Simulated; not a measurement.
# Hf: response to strain, part 2 of 2

Hf is deformed so: zz strain of -2 %. What stress and forces result, by LAPW, PAW and all-electron datasets made for the crystal?

DFT PBEsol; a database cell (COD). «Crystal datasets» are all-electron PAW datasets made for this crystal. The steps go on from the part before.

## 5. Datasets made for this crystal

File input.yaml:

```yaml
crystal:
  lattice:
    - [-1.805, 1.805, 1.7689]
    - [1.805, -1.805, 1.7689]
    - [1.805, 1.805, -1.7689]
  atoms:
    - { symbol: Hf, position: [0.0, 0.0, 0.0] }
kpoints:
  mp_grid: { grid: [14, 14, 14] }
scf:
  occupations: { method: fermi_dirac, width: 0.05 }
hamiltonian:
  xc: pbesol
  pseudopotentials: { kind: all_electron, datasets: crystal }
output:
  forces: true
  stress: true
  eigenvalues: true
  efg: { contact_densities: true }
```

On the command line:

```
> dft run input.yaml --threads 1 --pin off --max-ram 3072MiB --backend cpu --events-out ev --progress --plain --runs-dir out
```

What it wrote:

```text
hamiltonian.pseudopotentials.datasets: crystal makes datasets for this crystal and solves the spheres of its atoms anew in each pass: cutoff 400.0 eV, the density's 1600.0 eV; for an error of 0.50 meV an atom under PBE, 0.5 meV for the cell; an energy difference from a run of another recipe may be off by several times the error for the cell, under r2SCAN by more, where some 0.1 meV an atom stays at smaller errors; Hf in spheres of 1.376 Å, 26 of its electrons in bands
band count auto-derived: 18 (N_el = 26.0; filled up to band 13; 17 by the electrons, moments and atoms)
Hf: output.efg is read without spin–orbit coupling, which moves field gradients at and beside such atoms by some per cent and up to a factor of two; PAW files take it under magnetization.noncollinear and magnetization.spin_orbit
Engine: dft
Pseudopotentials: kind: all_electron
Pseudopotential: Hf, paw, valence charge 26, recommended cutoff 400 eV (normal), Koelling and Harmon's equation, gaussian nucleus
Functional definition: PBEsol
  exchange = pbesol_x
  correlation = pbesol_c
Crystal: 1 atoms, lattice volume = 23.052 Å³
Basis set: ecut = 400 eV, 413 PW (Γ), exchange–correlation on 48×48×48 points (8 copies of the dense FFT grid, shifted against one another)
Bands: 18, of which v1, the nominal top of the filled ones, is band 13 counted from 1 (12 counted from 0)
Symmetry: 16 space group operations
Space group: I4/mmm (ITA 139), of the structure as read, at distance tolerance 2.8e-5 Å
k-points: 244 of 2744
Non-local potential: Hf, projectors of the file, l = 0: 2, l = 1: 2, l = 2: 1, l = 3: 2
PAW form: soft (Blöchl's): semilocal exchange-correlation on the pseudo side does not see the compensation charge
PAW one-centre angular grid: Hf, 590 points (default); XC on its mesh's 1825 points in the sphere
Initial density: superposition of atomic densities (neutral atoms: chi_scale 0, normalization atom)
Initial wavefunctions: pseudopotential atomic-orbital guess
Functional: x = pbesol(κ = 0.804, μ = 0.12345679012345678), c = pbesol(β = 0.046)
iter 1 solved again at ethr=1.25e-3 eV; its pass at ethr=1.00e-1 eV (dr2=3.26e-1 eV) is discarded
SCF iter   1: F=—  HF=-410126.842098 eV  |F-HF|=—  |Δ(HF+E_count)|=         —  Δρ=3.09e-2  dr2=3.10e-1  ethr=1.25e-3  ⟨swp⟩=2.4  Hψ=21822  notcnv=0
preconditioner: auto → Kerker (q_TF=auto, 2.784 Å⁻¹)  [metal: Δε(μ)=0.009 eV  Ē_g=19.407 eV  σ=0.050 eV  W_gap=0.04  n_scr=12 (ndim 8)  ℏωp=37.9 eV  f_vac=0.000  D(μ)=2.01/eV (n_scr^D=18)]
SCF iter   2: F=—  HF=-410126.778648 eV  |F-HF|=—  |Δ(HF+E_count)|=   6.34e-2  Δρ=2.10e-2  dr2=1.45e-1  ethr=1.19e-3  ⟨swp⟩=2.0  Hψ=8784  notcnv=0
iter 3 solved again at ethr=1.15e-5 eV; its pass at ethr=5.57e-4 eV (dr2=2.98e-3 eV) is discarded
SCF iter   3: F=—  HF=-410126.725429 eV  |F-HF|=—  |Δ(HF+E_count)|=   5.32e-2  Δρ=3.87e-3  dr2=2.98e-3  ethr=1.15e-5  ⟨swp⟩=2.0  Hψ=19484  notcnv=0
SCF iter   4: F=—  HF=-410126.730738 eV  |F-HF|=—  |Δ(HF+E_count)|=   5.31e-3  Δρ=2.62e-3  dr2=8.29e-4  ethr=1.15e-5  ⟨swp⟩=3.0  Hψ=11176  notcnv=0  defer=1
SCF iter   5: F=—  HF=-410126.730604 eV  |F-HF|=—  |Δ(HF+E_count)|=   1.35e-4  Δρ=1.06e-3  dr2=1.40e-4  ethr=3.19e-6  ⟨swp⟩=3.0  Hψ=9684  notcnv=0  defer=1
SCF iter   6: F=—  HF=-410126.730588 eV  |F-HF|=—  |Δ(HF+E_count)|=   1.53e-5  Δρ=3.91e-4  dr2=2.18e-5  ethr=5.40e-7  ⟨swp⟩=2.0  Hψ=9866  notcnv=0  defer=1
SCF iter   7: F=—  HF=-410126.730573 eV  |F-HF|=—  |Δ(HF+E_count)|=   1.55e-5  Δρ=8.24e-5  dr2=1.38e-6  ethr=8.39e-8  ⟨swp⟩=2.4  Hψ=7781  notcnv=0  defer=1
SCF iter   8: F=—  HF=-410126.730527 eV  |F-HF|=—  |Δ(HF+E_count)|=   4.55e-5  Δρ=1.87e-5  dr2=5.32e-8  ethr=5.29e-9  ⟨swp⟩=3.0  Hψ=8141  notcnv=0
SCF iter   9: F=-410126.730527 eV  HF=-410126.730527 eV  |F-HF|=5.82e-11  |Δ(HF+E_count)|=   1.36e-7  Δρ=2.52e-6  dr2=9.67e-10  ethr=2.05e-10  ⟨swp⟩=3.0  Hψ=10354  notcnv=0
SCF 1 converged in 9 iterations: F = -410126.730527 eV  dr2 = 9.67e-10
  Residual-converged pass: ⟨swp⟩=2.0  Hψ=6218  notcnv=0  max |occ|·‖R‖ = 3.7e-6 eV (tolerance 3.7e-6 eV)  dr2=9.66e-10  dr2_onsite=2.21e-9  max |Δocc| = 1.6e-9
SCF converged after 9 iterations
Free energy (F): -410126.730527 eV
Harris-Foulkes:  -410126.730527 eV  (|F-HF|=5.82e-11)
Internal energy: -410126.713429 eV  (E = F + TS)
E sigma→0 (E₀):  -410126.721978 eV
Entropy (-TS):   -0.017098 eV (-17.098 meV/atom)
Past the cutoff: the bands carry plane waves up to 1.75 times it, of which those up to 1.5 times it add -0.000518 eV an atom, each by itself; the spheres take 0.000387 eV an atom off the energy for waves past 1.75 times it
By the cutoff:   a pressure is off by up to 0.007 GPa (1.2 times the spheres' own share and the shells' term, over an atom's volume, and 0.004 GPa: a bound that held against runs at twice the plane waves)
Past the cutoffs: a stress includes 0.0002 GPa for waves and charges beyond them, in addition to the slope of what the spheres take
In the spheres:  the bands' charges fall short by 6.0e-9 e at most (sound up to 1e-3)
Fermi energy:    19.059722 eV
--- Per-component energies (eV) ---
  The terms above E_closure are by the made datasets' own strengths, without shells solved beside the bands.
--- Forces (eV/Å), atoms counted from 1 ---
  atom   1  Hf    -0.00000000     0.00000000     0.00000000
  max |Σ_I F_I| component: 4.31e-32 eV/Å
--- Stress (GPa, compression-positive) ---
       -7.031411       0.000000       0.000000
        0.000000      -7.031411      -0.000000
        0.000000      -0.000000      -8.296148
  P = ⅓ Tr σ = -7.4530 GPa (-74.530 kbar)
--- PAW observables at the nuclei: V_zz in 10²¹ V/m², potentials from the cell's mean, atoms counted from 1 ---
  atom   1  Hf V_zz =    +0.063828   η = 0.0000   by run symmetry: allowed
            electrostatic potential = -14180.055048 V   contact ρ = 7515619.534551 e/Å³
--- Band table (eV; the first three rows and the last of 244) ---
  k-point 0: bands = ["-42.5269", "-10.8162", "-10.8162", "-10.8162", "7.4954", "7.4954", "7.4962", "7.5607", "7.5607", "7.5638", "7.5898", "12.1311", "20.4032", "20.6205", "20.6205", "23.0983"]
  k-point 1: bands = ["-42.5240", "-10.8556", "-10.8282", "-10.8160", "7.4964", "7.4980", "7.4985", "7.5584", "7.5600", "7.5629", "7.5867", "12.3108", "20.3640", "20.5009", "20.7997", "22.9041"]
  k-point 2: bands = ["-42.5159", "-10.9645", "-10.8615", "-10.8153", "7.4988", "7.5050", "7.5052", "7.5522", "7.5585", "7.5587", "7.5799", "12.8261", "20.1755", "20.1874", "21.3285", "22.5870"]
  k-point 243: bands = ["-42.4224", "-11.3515", "-11.3515", "-11.3219", "7.4795", "7.5236", "7.5245", "7.5245", "7.5685", "7.5704", "7.5704", "16.5955", "16.6475", "25.5939", "25.5939", "25.6636"]
```

It took 12 s on 1 thread of Intel Xeon 6975P-C (Granite Rapids), shared host; peak memory 0.64 GiB.

Read from it: pressure -7.45 GPa; no gap; Vzz Hf 0.06 (η = 0.00) (10²¹ V/m²).

## 6. Side by side

Stress (GPa, compression positive):

```csv
method,xx,yy,zz,yz,xz,xy
LAPW,-7.03,-7.03,-8.30,0.00,0.00,0.00
PAW,-7.05,-7.05,-8.32,0.00,0.00,0.00
crystal datasets,-7.03,-7.03,-8.30,0.00,0.00,0.00
```

```
          method  pressure (GPa)  Vzz Hf (10²¹ V/m²)  SCF cycles, all passes
            LAPW           -7.45                   –                       8
             PAW           -7.47                0.08                       6
crystal datasets           -7.45                0.06                       9
```

## 7. Outcome

This closing draws on all 2 parts.

| quantity | value |
| --- | --- |
| pressure | LAPW -7.45, PAW -7.47, crystal datasets -7.45 GPa |
| largest shear or deviatoric stress (LAPW) | 0.84 GPa |

In words: The largest part of the stress beyond the pressure is 0.84 GPa in size, in the zz component. No run of the undeformed cell stands beside it, so the pressure holds what the given cell had before the change. PAW: stress within 0.02 GPa of LAPW. Crystal datasets: stress within 0.01 GPa of LAPW. Spin-orbit coupling is left out, though the cell holds Hf; in elements this heavy it can shift bands and gaps by tenths of an eV.
